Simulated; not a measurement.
# MoPd: the effect of functional

The system is MoPd.

```
Pd Mo
1.0
     2.79390    0.00000    0.00000
    -1.39695    2.41958    0.00000
     0.00000    0.00000    4.56637
Pd Mo
1 1
Cartesian
  0.0000 1.6131 0.0000
  1.3969 0.8065 2.2832
```

The cell comes from a database or a generator and needn't be the stable form of this composition.

Alike in all runs:

- Program: an electronic-structure code
- Task: band structure
- Potentials or basis: built-in PAW
- k mesh: 6 × 6 × 4
- Occupations: fermi-dirac, width 0.05 eV
- Spin: no spin polarisation

**Question.** One run gave: pressure -10.2 GPa. Which functional did it use?
A. r2SCAN
B. LDA
C. PBEsol

**Answer.** C.

| functional | cutoff | pressure (GPa) |
| --- | --- | --- |
| LDA | 420 eV (not typed: the program's choice for these potentials) | -15.2 |
| PBEsol | 420 eV (not typed: the program's choice for these potentials) | -10.2 |
| r2SCAN | 500 eV (not typed: the program's choice for these potentials) | -5.8 |

Caveats: all runs use coarse meshes; the PAW data sets come from PBE, with cores solved anew for the run's functional, which leaves a small shift of forces and pressure.

Wall times with 2 atoms in the input: PBEsol band structure, 3.4 s; LDA band structure, 4.8 s; r2SCAN band structure, 6.2 s. They ran on 2 threads of Arm Neoverse V1. The times give a sense of scale, and aren't a controlled comparison. The hosts were shared with other jobs. The program was a development build.
